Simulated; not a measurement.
# InSe₂: energy over volume and cell shape, part 2 of 2

How does the energy of InSe₂ (P4/nmm, No. 129; 6 atoms in the cell) change over two coordinates at once? A grid of runs gives the map.

DFT PBE, scalar-relativistic, plane waves, PAW.

**12. Point (21.37 Å³, 3.003)**

input.yaml reads:

```yaml
crystal:
  lattice:
    - [3.4950416227, 0.0, 0.0]
    - [0.0, 3.4950416227, 0.0]
    - [0.0, 0.0, 10.4966585053]
  atoms:
    - { symbol: In, position: [0.0, 0.5, 0.7035891433] }
    - { symbol: In, position: [0.5, 0.0, 0.2964108567] }
    - { symbol: Se, position: [0.0, 0.5, 0.3657763741] }
    - { symbol: Se, position: [0.5, 0.0, 0.6342236259] }
    - { symbol: Se, position: [0.0, 0.0, 0.0] }
    - { symbol: Se, position: [0.5, 0.5, 0.0] }
basis:
  ecutwfc: 420
kpoints:
  mp_grid: { grid: [12, 12, 6] }
hamiltonian:
  xc: pbe
  pseudopotentials: { kind: paw, paw: { folder: soft_1 } }
scf:
  occupations: { method: gaussian, width: 0.15 }
output:
  forces: true
  stress: true
  eigenvalues: true
```

Command:

```
$ dft run input.yaml --threads 4 --pin off --max-ram 8192MiB --backend cpu --events-out ev --progress --plain --runs-dir out
```

The program printed, shortened:

```text
[...]
SCF converged after 12 iterations
Free energy (F): -33070.881237 eV
[...]
E sigma→0 (E₀):  -33070.864325 eV
Entropy (-TS):   -0.033823 eV (-5.637 meV/atom)
Fermi energy:    11.641474 eV
[...]
--- Forces (eV/Å), atoms counted from 1 ---
  atom   1  In     0.00000000     0.00000000     1.36881618
  atom   2  In     0.00000000     0.00000000    -1.36881618
  atom   3  Se    -0.00000000     0.00000000     0.84863963
  atom   4  Se    -0.00000000     0.00000000    -0.84863963
  atom   5  Se     0.00000000     0.00000000    -0.00000000
  atom   6  Se     0.00000000     0.00000000     0.00000000
[...]
--- Stress (GPa, compression-positive) ---
       32.832827       0.000000       0.000000
        0.000000      32.832827       0.000000
        0.000000       0.000000       1.146615
  P = ⅓ Tr σ = 22.2708 GPa (222.708 kbar)
--- Band table (eV; the first three rows and the last of 112) ---
[...]
```

Run time: 7 s. Hardware: 4 threads of Intel Xeon 6975P-C (Granite Rapids), shared host; peak memory 0.88 GiB.

Energy on the map's scale: 414 meV/atom.

**13. The run at (22.94 Å³, 2.164)**

Edit input.yaml of step 12 so:

```diff
@@ -2,5 +2,5 @@
   lattice:
-    - [3.4950416227, 0.0, 0.0]
-    - [0.0, 3.4950416227, 0.0]
-    - [0.0, 0.0, 10.4966585053]
+    - [3.9914381334, 0.0, 0.0]
+    - [0.0, 3.9914381334, 0.0]
+    - [0.0, 0.0, 8.639068696]
   atoms:
@@ -25 +25,5 @@
   eigenvalues: true
+  write_density: true
+  write_potential: true
+  elf: true
+  volumetric_format: npy
```

Command:

```
$ dft run input.yaml --threads 4 --pin off --max-ram 8192MiB --backend cpu --events-out ev --progress --plain --runs-dir out
```

The program printed, shortened:

```text
[...]
SCF converged after 12 iterations
Free energy (F): -33073.024814 eV
[...]
E sigma→0 (E₀):  -33073.013352 eV
Entropy (-TS):   -0.022923 eV (-3.821 meV/atom)
Fermi energy:    9.595526 eV
[...]
--- Forces (eV/Å), atoms counted from 1 ---
  atom   1  In     0.00000000     0.00000000    -0.32215623
  atom   2  In     0.00000000     0.00000000     0.32215623
  atom   3  Se     0.00000000     0.00000000     0.00444769
  atom   4  Se     0.00000000     0.00000000    -0.00444769
  atom   5  Se     0.00000000     0.00000000     0.00000000
  atom   6  Se     0.00000000     0.00000000    -0.00000000
[...]
--- Stress (GPa, compression-positive) ---
       -1.352116       0.000000       0.000000
        0.000000      -1.352116       0.000000
        0.000000       0.000000       5.605948
  P = ⅓ Tr σ = 0.9672 GPa (9.672 kbar)
--- Band table (eV; the first three rows and the last of 112) ---
[...]
```

Wall time 8.6 s (4 threads of Intel Xeon 6975P-C (Granite Rapids), shared host); peak memory 0.93 GiB.

Density in a lattice plane of the grid's cell (edges 3.99 and 8.64 Å, at 0.000 of the third edge), which holds In and Se.

Values in e/Å³, 12 rows by 6 columns:
```
 1.51  0.55  0.11  0.04  0.11  0.55
 0.17  0.11  0.06  0.06  0.06  0.11
 0.07  0.10  0.29  0.52  0.29  0.10
 0.06  0.21  1.33 28.74  1.33  0.21
 0.04  0.16  0.96 10.03  0.96  0.16
 0.03  0.06  0.23  0.38  0.23  0.06
 0.04  0.07  0.21  0.43  0.21  0.07
 0.06  0.14  1.98  7.74  1.98  0.14
 0.07  0.13  1.63  6.56  1.63  0.13
 0.17  0.14  0.18  0.30  0.18  0.14
 1.51  0.58  0.14  0.07  0.14  0.58
64.56  1.80  0.20  0.01  0.20  1.80
```
Columns run along the first of these edges and rows up along the second, over one cell in 6 and 12 even steps from the bottom left corner. Atoms in the plane (fractional): In at (0.50, 0.30), Se at (0.50, 0.63), Se at (0.00, 0.00).

ELF in the same plane.

Ten even steps from '0' (0.01) to '9' (0.86):
```
678730003787
998510001589
874100000147
110124542101
002578887520
015898789851
026883138862
015885358851
003789998730
001378987310
000123332100
001122222110
011221012211
011210001211
001220002210
111122222111
875211211257
998621112689
678731013787
037741014773
```
Columns run along the first of these edges and rows up along the second, over one cell in 12 and 20 even steps from the bottom left corner. Atoms in the plane (fractional): In at (0.50, 0.30), Se at (0.50, 0.63), Se at (0.00, 0.00).

Both are smooth fields of the valence electrons: close to the nuclei they are not physical.

The highest ELF values outside the cores: 0.86 beside Se, off the lines to its neighbours, 1.0 Å from Se; 0.84 on the Se–In line, 1.0 Å from Se; 0.80 in the shell around Se, 0.9 Å from Se.

On the map this point reads 57 meV/atom.

**14. Energy over the grid**

121 points were computed. Energies in meV/atom, from the relaxed crystal:

```
c/a of the conventional cell ↓, volume per atom (Å³) →  20.59  21.37  22.15  22.94  23.72  24.51  25.29  26.07  26.86  27.64  28.43
                                                 3.003    536    414    316    239    179    134    102     80     67     63     64
                                                 2.896    425    318    233    168    119     84     61     48     43     45     54
                                                 2.792    330    236    164    110     72     46     31     26     28     36     50
                                                 2.693    253    172    110     67     37     19     12     13     21     35     54
                                                 2.596    194    123     72     36     15      4      3     10     24     42     66
                                                 2.504    151     90     47     19      4      0      4     16     34     57     84
                                                 2.414    125     71     35     14      5      6     15     30     52     78    107
                                                 2.328    114     67     36     20     15     20     32     51     75    104    135
                                                 2.245    117     74     48     35     33     41     56     77    103    133    167
                                                 2.164    131     91     67     57     57     66     83    106    133    165    199
                                                 2.087    154    115     92     83     84     94    111    135    163    195    230
```

On the same grid, largest force on an atom (eV/Å):

```
c/a of the conventional cell ↓, volume per atom (Å³) →  20.59  21.37  22.15  22.94  23.72  24.51  25.29  26.07  26.86  27.64  28.43
                                                 3.003   1.63   1.37   1.13   0.91   0.72   0.55   0.40   0.27   0.19   0.27   0.34
                                                 2.896   1.41   1.18   0.96   0.77   0.60   0.45   0.32   0.21   0.21   0.27   0.33
                                                 2.792   1.19   0.98   0.80   0.63   0.48   0.36   0.24   0.14   0.19   0.25   0.29
                                                 2.693   0.95   0.78   0.62   0.48   0.35   0.24   0.14   0.13   0.17   0.21   0.25
                                                 2.596   0.73   0.58   0.45   0.33   0.22   0.12   0.07   0.11   0.15   0.18   0.21
                                                 2.504   0.52   0.39   0.28   0.17   0.08   0.02   0.07   0.13   0.18   0.23   0.27
                                                 2.414   0.32   0.20   0.11   0.06   0.05   0.12   0.18   0.23   0.27   0.31   0.34
                                                 2.328   0.12   0.07   0.06   0.12   0.18   0.23   0.28   0.32   0.35   0.38   0.41
                                                 2.245   0.05   0.12   0.19   0.24   0.29   0.33   0.37   0.40   0.43   0.45   0.47
                                                 2.164   0.15   0.21   0.27   0.32   0.36   0.40   0.43   0.46   0.49   0.51   0.52
                                                 2.087   0.20   0.26   0.32   0.36   0.40   0.44   0.47   0.49   0.52   0.53   0.55
```

On the same grid, pressure (GPa):

```tsv
c/a of the conventional cell ↓, volume per atom (Å³) →	20.59	21.37	22.15	22.94	23.72	24.51	25.29	26.07	26.86	27.64	28.43
3.003	27.6	22.3	17.7	13.9	10.6	7.9	5.5	3.5	1.7	0.3	−1.0
2.896	24.6	19.5	15.2	11.5	8.5	5.9	3.7	1.8	0.2	−1.1	−2.2
2.792	21.7	16.8	12.8	9.4	6.5	4.1	2.0	0.3	−1.1	−2.3	−3.4
2.693	19.1	14.4	10.6	7.4	4.7	2.5	0.6	−1.0	−2.3	−3.4	−4.3
2.596	16.7	12.4	8.7	5.7	3.2	1.1	−0.6	−2.1	−3.3	−4.3	−5.1
2.504	14.7	10.6	7.1	4.3	1.9	−0.1	−1.7	−3.1	−4.2	−5.1	−5.8
2.414	13.0	9.1	5.8	3.0	0.8	−1.1	−2.6	−3.8	−4.9	−5.7	−6.4
2.328	11.7	7.9	4.7	2.1	0.0	−1.8	−3.3	−4.4	−5.4	−6.2	−6.8
2.245	10.7	7.0	3.9	1.4	−0.7	−2.4	−3.7	−4.9	−5.8	−6.5	−7.1
2.164	10.1	6.5	3.4	1.0	−1.1	−2.7	−4.1	−5.2	−6.0	−6.7	−7.3
2.087	9.9	6.2	3.2	0.8	−1.2	−2.9	−4.2	−5.3	−6.1	−6.8	−7.4
```

**15. What came out**

This closing draws on all 2 parts. Changes of volume or cell count from the first structure of part 1.

| quantity | value |
| --- | --- |
| relaxed cell | a = 3.887 Å, b = 3.887 Å, c = 9.732 Å, α = 90.00°, β = 90.00°, γ = 90.00° |
| space group (0.01 Å) | P4/nmm (No. 129) |
| volume | 24.51 Å³/atom |
| lowest point | (24.51 Å³, 2.504), 0 meV/atom |
| highest computed point | (20.59 Å³, 3.003), 536 meV/atom above the lowest |
| largest force on an atom (eV/Å) | 0.02 at (24.51 Å³, 2.504) to 1.63 at (20.59 Å³, 3.003); 0.02 at the lowest point |
| pressure (GPa) | −7.4 at (28.43 Å³, 2.087) to 27.6 at (20.59 Å³, 3.003); −0.1 at the lowest point |
| time for all points | 16 min on 4 threads, shared host |

In words: The cell grew by 0.7 % in volume on relaxing. The lowest computed point is at (24.51 Å³, 2.504), which is the relaxed crystal itself. No other kind of well shows on this grid. The highest computed point, (20.59 Å³, 3.003), lies 536 meV/atom above the lowest. Round the minimum the valley is somewhat tilted: raising volume per atom shifts the best value of c/a of the conventional cell upwards (coupling k₁₂/√(k₁₁k₂₂) about −0.6). The final runs have no spin polarisation, so no magnetic state was tried and one may lie lower.
